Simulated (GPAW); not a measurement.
# CdPbS2 (R-3m) in GPAW: notebook

One crystal, CdPbS2, is run at these levels: PBEsol, LDA; tasks: band structure.

Program: GPAW 26.7.0. These are calculated values, not measurements. Logs are shortened: lines on timing, memory, paths and dates and some standing lists are left out, and cuts for length are marked. The log counts tension as positive stress, the text compression.

**1. Starting point**

Symmetry: R-3m, No. 166, trigonal system. The conventional cell has a = 4.079 Å, b = 4.079 Å, c = 19.868 Å, α = 90.00°, β = 90.00°, γ = 120.00°. Around Pb (site symmetry -3m) lie 6 S at 2.98 Å. Cd (site symmetry -3m) is surrounded by 6 S at 2.78 Å. S (site symmetry 3m) is surrounded by 3 Cd at 2.78 Å and 3 Pb at 2.98 Å.

The cell comes from a database or a generator and needn't be the stable form of this composition.

**2. Band structure, PBEsol**

run.py

```python
from ase import Atoms
from ase.dft.bandgap import bandgap
from ase.io import write
from ase.units import GPa
from gpaw import GPAW, PW, setup_paths

setup_paths.insert(0, '.')

atoms = Atoms(['Pb', 'Cd', 'S', 'S'],
              cell=[[2.039287189, 1.1773830075, 6.6225889442],
                    [-2.039287189, 1.1773830075, 6.6225889442],
                    [0.0, -2.3547660151, 6.6225889442]],
              scaled_positions=[[0.5, 0.5, 0.5],
                                [0.0, 0.0, 0.0],
                                [0.258722, 0.258722, 0.258722],
                                [0.741278, 0.741278, 0.741278]],
              pbc=True)

calc = GPAW(mode=PW(600),
            xc='PBEsol',
            kpts={'size': (5, 5, 5), 'gamma': True},
            occupations={'name': 'fermi-dirac', 'width': 0.05},
            nbands=32,
            convergence={'density': 1e-05, 'energy': 1e-05},
            maxiter=150,
            txt='gpaw.txt')
atoms.calc = calc
energy = atoms.get_potential_energy()
forces = atoms.get_forces()
stress = atoms.get_stress()
calc.write('gs.gpw')
write('result.traj', atoms)
print(f'Energy: {energy:.6f} eV')
print('Forces (eV/A):')
print(forces.round(4))
print('Stress (GPa):', (stress / GPa).round(3))
print('Fermi level:', round(calc.get_fermi_level(), 4), 'eV')
print(f'Gap: {bandgap(calc)[0]:.4f} eV, direct: {bandgap(calc, direct=True)[0]:.4f} eV')

path = atoms.cell.bandpath('GLB1,BZGX,QFP1Z,LP', npoints=100, eps=1e-4)
bs_calc = calc.fixed_density(kpts=path, symmetry='off', nbands=51,
                             convergence={'bands': 'CBM+6.0', 'eigenstates': 1e-6}, txt='bands.txt')
bs = bs_calc.band_structure()
bs.write('bs.json')
print(f'Gap on the path: {bandgap(bs_calc)[0]:.4f} eV')
```

Potentials or basis: PAW data sets generated in the run's folder for this functional, pw.

The run is started by

```console
$ gpaw-setup -f PBEsol Cd Pb S
$ OMP_NUM_THREADS=1 python run.py
```

gpaw.txt:

```text
__  _  _
 | _ |_)|_||  |
 |__||  | ||/\| - 26.7.0

Input parameters:
  mode=PW(ecut=600.0),
  convergence={'density': 1e-05, 'energy': 1e-05},
  kpts=MonkhorstPack(size=(5, 5, 5), gamma=True),
  maxiter=150,
  nbands=32,
  occupations=Occupations(name='fermi-dirac', width=0.05),
  xc=XC(name='PBEsol')

Diagonalizing LCAO Hamiltonian
Converting LCAO to pw mode

       S

       Pb

       S

       Cd

Atoms  # Å, Bohr magnetons
|   | symbol |         x |         y |         z |    initial magnetic moments |
|---|--------|-----------|-----------|-----------|-----------------------------|
| 0 |     Pb |  0.000000 | -0.000000 |  9.933883 | ( 0.0000,  0.0000,  0.0000) |
| 1 |     Cd |  0.000000 |  0.000000 |  0.000000 | ( 0.0000,  0.0000,  0.0000) |
| 2 |      S | -0.000000 | -0.000000 |  5.140228 | ( 0.0000,  0.0000,  0.0000) |
| 3 |      S |  0.000000 | -0.000000 | 14.727538 | ( 0.0000,  0.0000,  0.0000) |

Unit cell  # Å
| periodic |         x |         y |        z |  lengths |    angles |
|----------|-----------|-----------|----------|----------|-----------|
|      yes |  2.039287 |  1.177383 | 6.622589 | 7.028770 | 33.731992 |
|      yes | -2.039287 |  1.177383 | 6.622589 | 7.028770 | 33.731992 |
|      yes |  0.000000 | -2.354766 | 6.622589 | 7.028770 | 33.731992 |

Number of symmetries: 12
Symmetry operations  # r_c * U_cc + t_c -> r_c
|    | kind |            matrix            |
|----|------|------------------------------|
|  0 |  E   |  1, 0, 0,  0, 1, 0,  0, 0, 1 |
|  1 |  σ   |  1, 0, 0,  0, 0, 1,  0, 1, 0 |
|  2 |  σ   |  0, 1, 0,  1, 0, 0,  0, 0, 1 |
|  3 |  C3  |  0, 1, 0,  0, 0, 1,  1, 0, 0 |
|  4 |  C3  |  0, 0, 1,  1, 0, 0,  0, 1, 0 |
|  5 |  σ   |  0, 0, 1,  0, 1, 0,  1, 0, 0 |
|  6 |  C2  |  0, 0,-1,  0,-1, 0, -1, 0, 0 |
|  7 |  S6  |  0, 0,-1, -1, 0, 0,  0,-1, 0 |
|  8 |  S6  |  0,-1, 0,  0, 0,-1, -1, 0, 0 |
|  9 |  C2  |  0,-1, 0, -1, 0, 0,  0, 0,-1 |
| 10 |  C2  | -1, 0, 0,  0, 0,-1,  0,-1, 0 |
| 11 |  i   | -1, 0, 0,  0,-1, 0,  0, 0,-1 |

BZ-sampling:
  Number of BZ points: 125
  Number of IBZ points: 19

  Monkhorst-Pack size: [5, 5, 5]
  Monkhorst-Pack shift: [0, 0, 0]

K-points  # in reciprocal-cell coordinates
|     |                                coordinates |     weight |
|-----|--------------------------------------------|------------|
|   0 | (  0.00000000,   0.00000000,   0.00000000) | 0.00800000 |
|   1 | (  0.20000000,   0.00000000,  -0.20000000) | 0.04800000 |
|   2 | (  0.20000000,   0.00000000,   0.00000000) | 0.04800000 |
|   3 | (  0.20000000,   0.20000000,  -0.20000000) | 0.04800000 |
|   4 | (  0.20000000,   0.20000000,   0.00000000) | 0.04800000 |
|   5 | (  0.20000000,   0.20000000,   0.20000000) | 0.01600000 |
|   6 | (  0.40000000,  -0.20000000,  -0.20000000) | 0.04800000 |
|   7 | (  0.40000000,   0.00000000,  -0.40000000) | 0.04800000 |
|   8 | (  0.40000000,   0.00000000,  -0.20000000) | 0.09600000 |
|   9 | (  0.40000000,   0.00000000,   0.00000000) | 0.04800000 |
| ... |                                            |            |
|  18 | (  0.40000000,   0.40000000,   0.40000000) | 0.01600000 |

Plane wave coefficients: 3196
Cutoff: 600.0 eV

Spin-components: 1 (collinear spins)
Bands:           32
Projectors:      22
Spin-degeneracy: 2
Datatype:        complex128

Parallelization:
  kpt:    1
  domain: 1
  band:   1

Density:
  Valence electrons: 38.0
  Components: 1
  Grid points: [40 40 40]
  Charge: 0.0  # |e|

Potential:
  Grid points: [40 40 40]

species:
  Pb:
    name:    Lead
    Z:       82.0
    valence: 14
    core:    68
    charge:  0.0  # [|e|]
    compensation charges:
      type: gauss
      rc: 0.38  # [Å]
      lmax: 2
    cutoffs:
      filter: 2.36  # [Å]
      core: 2.43  # [Å]
    projectors
    | kind |    occ | energy [eV] | rcut [Å] |
    |------|--------|-------------|----------|
    |   6s |  2.000 |     -12.024 |    1.259 |
    |   6p |  2.000 |      -3.525 |    1.275 |
    |   5d | 10.000 |     -21.194 |    1.217 |
    |    s |        |      15.187 |    1.259 |
    |    p |        |      23.686 |    1.275 |
    |    d |        |       6.017 |    1.217 |

    Using partial waves for Pb as LCAO basis

  Cd:
    name:    Cadmium
    Z:       48.0
    valence: 12
    core:    36
    charge:  0.0  # [|e|]
    compensation charges:
      type: gauss
      rc: 0.38  # [Å]
      lmax: 2
    cutoffs:
      filter: 2.12  # [Å]
      core: 2.62  # [Å]
    projectors
    | kind |    occ | energy [eV] | rcut [Å] |
    |------|--------|-------------|----------|
    |   5s |  2.000 |      -5.696 |    1.191 |
    |   5p |  0.000 |      -1.145 |    1.228 |
    |   4d | 10.000 |     -11.735 |    1.164 |
    |    s |        |      21.516 |    1.191 |
    |    p |        |      26.066 |    1.228 |
    |    d |        |      15.476 |    1.164 |

    Using partial waves for Cd as LCAO basis

  S:
    name:    Sulfur
    Z:       16.0
    valence: 6
    core:    10
    charge:  0.0  # [|e|]
    compensation charges:
      type: gauss
      rc: 0.24  # [Å]
      lmax: 2
    cutoffs:
      filter: 1.77  # [Å]
      core: 1.66  # [Å]
    projectors
    | kind |    occ | energy [eV] | rcut [Å] |
    |------|--------|-------------|----------|
    |   3s |  2.000 |     -17.192 |    0.974 |
    |   3p |  4.000 |      -6.978 |    0.979 |
    |    s |        |      10.020 |    0.974 |
    |    p |        |      20.234 |    0.979 |
    |    d |        |       0.000 |    0.900 |

    Using partial waves for S as LCAO basis

Reference energy: -740905.703270  # eV

eigensolver:
  PPCG
  Converge bands: occupied
  niter=2

density mixing:
  MSR1-Mixer
  Pratt-step length: 0.05
  Maximum mixing coefficient: 0.75
  Old densities: 10
  SVD Regularization: 0.005
  Good broyden scale: 1.0
  Trust region scale: 1.0
  Backstep threshold: 4.0
  History deletion threshold: 6.0
  Fourier metric: weight=20.0, sigma=0.015

occupation numbers:
  Fermi-Dirac:
    width: 0.0500  # eV

poisson solver:
  ecut: 4800.0  # eV

xc functional:
  name: PBEsol with 2 nearest neighbor stencil

convergence criteria:
- Maximum integral of absolute [dens]ity change: 1e-05 electrons / valence electron
- Maximum [total energy] change in last 3 cyles: 1e-05 eV / valence electron
- Maximum integral of absolute [eigenst]ate change: 4e-08 eV^2 / valence electron
maximum number of iterations: 150

SCF iterations
|iter     | |      energy | eigst |  dens |
|---------|-|-------------|-------|-------|
|iter:   1| |  -17.334629 | -0.26 |       |
|iter:   2| |  -17.116002 | -1.95 | -1.16 |
|iter:   3| |  -16.400696 | -1.43 | -1.20 |
|iter:   4| |  -16.393852 | -3.38 | -1.78 |
|iter:   5| |  -16.393078 | -3.55 | -2.20 |
|iter:   6| |  -16.390911 | -4.17 | -2.49 |
|iter:   7| |  -16.390936 | -5.89 | -3.26 |
|iter:   8| |  -16.390938c| -6.98 | -3.76 |
|iter:   9| |  -16.390938c| -7.58c| -4.62 |
|iter:  10| |  -16.390938c| -8.26c| -5.30c|

Converged in 10 steps
Energy contributions relative to reference atoms: (reference = -740905.703270)

Energy contributions:
  Kinetic:          26.042847
  Coulomb:         -26.051353
  Zero:              0.173345
  External:          0.000000
  Xc:              -16.555777
  Entropy:          -0.000001
  Spinorbit:         0.000000
  ----------------------------
  Free energy:     -16.390939
  Extrapolated:    -16.390938

dipole moment: (-0.000000, 0.000000, -65.145317)  # |e|*Ang

Fermi level: 6.147
Eigenvalues  # (at kpt = [0.000, 0.000, 0.000])
| band index |      eig [eV] | occ [0-2] |
|------------|---------------|-----------|
|          0 |       -10.942 |     2.000 |
|        ... |               |           |
|         11 |        -2.165 |     2.000 |
|         12 |        -1.772 |     2.000 |
|         13 |         3.064 |     2.000 |
|         14 |         3.995 |     2.000 |
|         15 |         4.127 |     2.000 |
|         16 |         4.127 |     2.000 |
[... 8 lines left out ...]
|         25 |        13.276 |     0.000 |
|         26 |        13.276 |     0.000 |
|        ... |               |           |
|         31 |        15.878 |     0.000 |

Gap: 1.201 eV
Transition (v -> c):
  (s=0, k=1, n=18, [0.20, 0.00, -0.20]) -> (s=0, k=18, n=19, [0.40, 0.40, 0.40])
Direct/indirect transitions are different
Direct gap: 1.281 eV
Transition at: (s=0, k=18, n=18, [0.40, 0.40, 0.40])

Forces  # eV/Ang
|        x |        y |        z |
|----------|----------|----------|
| -0.00000 |  0.00000 |  0.00000 |  # Pb   0
|  0.00000 |  0.00000 | -0.00000 |  # Cd   1
|  0.00000 | -0.00000 |  0.07135 |  # S    2
| -0.00000 |  0.00000 | -0.07135 |  # S    3

Stress tensor  # eV/Ang^3
|         x |        y |         z |
|-----------|----------|-----------|
|  0.023486 | 0.000000 | -0.000000 |
|  0.000000 | 0.023486 |  0.000000 |
| -0.000000 | 0.000000 |  0.022808 |

# Writing to gs.gpw (mode='')
```

Wall time 7.9 min (1 thread of Arm Neoverse V1, shared host); peak memory 0.67 GiB.

What came out:

```
Free energy             : -16.3909 eV
Pressure                : -3.7 GPa
Largest force           : 0.071 eV/Å
Band gap along the path : 0.81 eV, indirect (least direct gap 0.98 eV)
```

Forces in eV/Å, atoms in the order of the input:
```
Pb   0.000  0.000  0.000
Cd   0.000  0.000  0.000
S    0.000  0.000  0.071
S    0.000  0.000 -0.071
```

Levels at the corners of the path, in eV from the valence-band top:
```
point  band 17  band 18  band 19  band 20  band 21  band 22
    Γ    -1.57    -1.03    -1.03     1.61     3.14     3.14
    L    -2.27    -1.98    -1.30     0.81     3.20     4.08
   B1    -2.36    -2.18    -0.97     1.25     3.00     4.20
    B    -2.36    -2.18    -0.97     1.25     3.00     4.20
    Z    -1.28    -1.28    -0.04     0.94     3.81     3.81
    Γ    -1.57    -1.03    -1.03     1.61     3.14     3.14
    X    -2.76    -2.00    -0.93     1.58     2.68     4.20
    Q    -2.76    -2.00    -0.93     1.58     2.68     4.20
    F    -2.89    -1.04    -1.00     1.25     3.00     3.17
   P1    -2.53    -1.58    -1.16     1.74     2.24     3.22
    Z    -1.28    -1.28    -0.04     0.94     3.81     3.81
    L    -2.27    -1.98    -1.30     0.81     3.20     4.08
    P    -2.53    -1.58    -1.16     1.74     2.24     3.22
```

Caveat: spin-orbit coupling is left out, which moves the levels of the heavy elements; the program warned that so skewed a cell can give wrong results.

**3. Band structure, LDA**

run.py: that of step 2 with these lines changed.

```diff
@@ -4,5 +4,3 @@
 from ase.units import GPa
-from gpaw import GPAW, PW, setup_paths
-
-setup_paths.insert(0, '.')
+from gpaw import GPAW, PW
 
@@ -19,3 +17,3 @@
 calc = GPAW(mode=PW(600),
-            xc='PBEsol',
+            xc='LDA',
             kpts={'size': (5, 5, 5), 'gamma': True},
```

Potentials or basis: the program's PAW data sets (release 1.2.1) made for this functional, pw.

The run is started by

```console
$ OMP_NUM_THREADS=1 python run.py
```

gpaw.txt:

```text
__  _  _
 | _ |_)|_||  |
 |__||  | ||/\| - 26.7.0

Input parameters:
  mode=PW(ecut=600.0),
  convergence={'density': 1e-05, 'energy': 1e-05},
  kpts=MonkhorstPack(size=(5, 5, 5), gamma=True),
  maxiter=150,
  nbands=32,
  occupations=Occupations(name='fermi-dirac', width=0.05),
  xc=XC(name='LDA')

Diagonalizing LCAO Hamiltonian
Converting LCAO to pw mode

       S

       Pb

       S

       Cd

Atoms  # Å, Bohr magnetons
|   | symbol |         x |         y |         z |    initial magnetic moments |
|---|--------|-----------|-----------|-----------|-----------------------------|
| 0 |     Pb |  0.000000 | -0.000000 |  9.933883 | ( 0.0000,  0.0000,  0.0000) |
| 1 |     Cd |  0.000000 |  0.000000 |  0.000000 | ( 0.0000,  0.0000,  0.0000) |
| 2 |      S | -0.000000 | -0.000000 |  5.140228 | ( 0.0000,  0.0000,  0.0000) |
| 3 |      S |  0.000000 | -0.000000 | 14.727538 | ( 0.0000,  0.0000,  0.0000) |

[... 199 lines left out ...]
  Coulomb:         -21.889146
  Zero:              0.155932
  External:          0.000000
  Xc:              -17.399786
  Entropy:          -0.000002
  Spinorbit:         0.000000
  ----------------------------
  Free energy:     -17.511596
  Extrapolated:    -17.511595

dipole moment: (-0.000000, 0.000000, -65.455492)  # |e|*Ang

Fermi level: 5.929
Eigenvalues  # (at kpt = [0.000, 0.000, 0.000])
| band index |      eig [eV] | occ [0-2] |
|------------|---------------|-----------|
|          0 |       -11.100 |     2.000 |
|        ... |               |           |
|         11 |        -2.359 |     2.000 |
|         12 |        -1.992 |     2.000 |
|         13 |         2.832 |     2.000 |
|         14 |         3.831 |     2.000 |
|         15 |         3.967 |     2.000 |
|         16 |         3.967 |     2.000 |
[... 8 lines left out ...]
|         25 |        13.130 |     0.000 |
|         26 |        13.130 |     0.000 |
|        ... |               |           |
|         31 |        15.732 |     0.000 |

Gap: 1.121 eV
Transition (v -> c):
  (s=0, k=1, n=18, [0.20, 0.00, -0.20]) -> (s=0, k=9, n=19, [0.40, 0.00, 0.00])
Direct/indirect transitions are different
Direct gap: 1.237 eV
Transition at: (s=0, k=18, n=18, [0.40, 0.40, 0.40])

Forces  # eV/Ang
|        x |        y |        z |
|----------|----------|----------|
|  0.00000 |  0.00000 | -0.00000 |  # Pb   0
|  0.00000 | -0.00000 | -0.00000 |  # Cd   1
|  0.00000 | -0.00000 |  0.10350 |  # S    2
| -0.00000 |  0.00000 | -0.10350 |  # S    3

Stress tensor  # eV/Ang^3
|         x |         y |         z |
|-----------|-----------|-----------|
|  0.035938 | -0.000000 | -0.000000 |
| -0.000000 |  0.035938 |  0.000000 |
| -0.000000 |  0.000000 |  0.035102 |

# Writing to gs.gpw (mode='')
```

stdout:

```text
<dir> UserWarning: The angles between your unit-cell vectors are 33.7, 33.7 and 33.7 degrees.  Results may be wrong!  Please Niggli-reduce your unit-cell so that the angles are closer to 90 degrees:

  from ase.build import niggli_reduce
  niggli_reduce(atoms)

  warnings.warn(
Energy: -17.511595 eV
Forces (eV/A):
[[ 0.      0.     -0.    ]
 [ 0.     -0.     -0.    ]
 [ 0.     -0.      0.1035]
 [-0.      0.     -0.1035]]
Stress (GPa): [ 5.758  5.758  5.624  0.    -0.    -0.   ]
Fermi level: 5.9293 eV
Gap: 1.1210 eV, direct: 1.2367 eV
Gap on the path: 0.7253 eV
```

bands.txt:

```text
Diagonalizing LCAO Hamiltonian
Converting LCAO to pw mode
convergence criteria:
- Maximum integral of absolute [eigenst]ate change: 1e-06 eV^2 / valence electron
maximum number of iterations: 150

SCF iterations
|iter     | |      energy | eigst |  dens |
|---------|-|-------------|-------|-------|
|iter:   1| |             | +0.89 |       |
[... 107 lines left out ...]
         [ 0.50975819,  0.50975819,  0.48048361],
         [ 0.5       ,  0.5       ,  0.5       ],
         [ 0.5       ,  0.        ,  0.        ],
         [ 0.56245243,  0.06877378,  0.06877378],
         [ 0.62490486,  0.13754757,  0.13754757],
         [ 0.6873573 ,  0.20632135,  0.20632135],
         [ 0.74980973,  0.27509514,  0.27509514],
         [ 0.81226216,  0.34386892,  0.34386892]])),
  maxiter=150,
  nbands=51,
  occupations=Occupations(name='fermi-dirac', width=0.05),
  symmetry=Symmetry(point_group=False, time_reversal=False),
  xc=XC(name='LDA')
```

Run time: 7.9 min. Hardware: 1 thread of Arm Neoverse V1, shared host; peak memory 0.66 GiB.

Results:

```
Free energy             : -17.5116 eV
Pressure                : -5.7 GPa
Largest force           : 0.103 eV/Å
Band gap along the path : 0.73 eV, indirect (least direct gap 0.93 eV)
```

Forces in eV/Å, atoms in the order of the input:
```
Pb   0.000  0.000  0.000
Cd   0.000  0.000  0.000
S    0.000  0.000  0.103
S    0.000  0.000 -0.103
```

Stress tensor (GPa, compression positive):
```
-5.76  0.00  0.00
 0.00 -5.76  0.00
 0.00  0.00 -5.62
```

Levels at the corners of the path, in eV from the valence-band top:
| point | band 17 | band 18 | band 19 | band 20 | band 21 | band 22 |
| --- | --- | --- | --- | --- | --- | --- |
| Γ | -1.54 | -0.99 | -0.99 | 1.58 | 3.09 | 3.09 |
| L | -2.24 | -1.96 | -1.30 | 0.73 | 3.17 | 4.03 |
| B1 | -2.34 | -2.16 | -0.97 | 1.19 | 2.97 | 4.16 |
| B | -2.34 | -2.16 | -0.97 | 1.19 | 2.97 | 4.16 |
| Z | -1.25 | -1.25 | -0.04 | 0.89 | 3.75 | 3.75 |
| Γ | -1.54 | -0.99 | -0.99 | 1.58 | 3.09 | 3.09 |
| X | -2.75 | -1.97 | -0.93 | 1.52 | 2.65 | 4.15 |
| Q | -2.75 | -1.97 | -0.93 | 1.52 | 2.65 | 4.15 |
| F | -2.87 | -1.00 | -0.96 | 1.23 | 2.95 | 3.12 |
| P1 | -2.53 | -1.55 | -1.12 | 1.71 | 2.18 | 3.17 |
| Z | -1.25 | -1.25 | -0.04 | 0.89 | 3.75 | 3.75 |
| L | -2.24 | -1.96 | -1.30 | 0.73 | 3.17 | 4.03 |
| P | -2.53 | -1.55 | -1.12 | 1.71 | 2.18 | 3.17 |

Caveat: spin-orbit coupling is left out, which moves the levels of the heavy elements; the program warned that so skewed a cell can give wrong results.
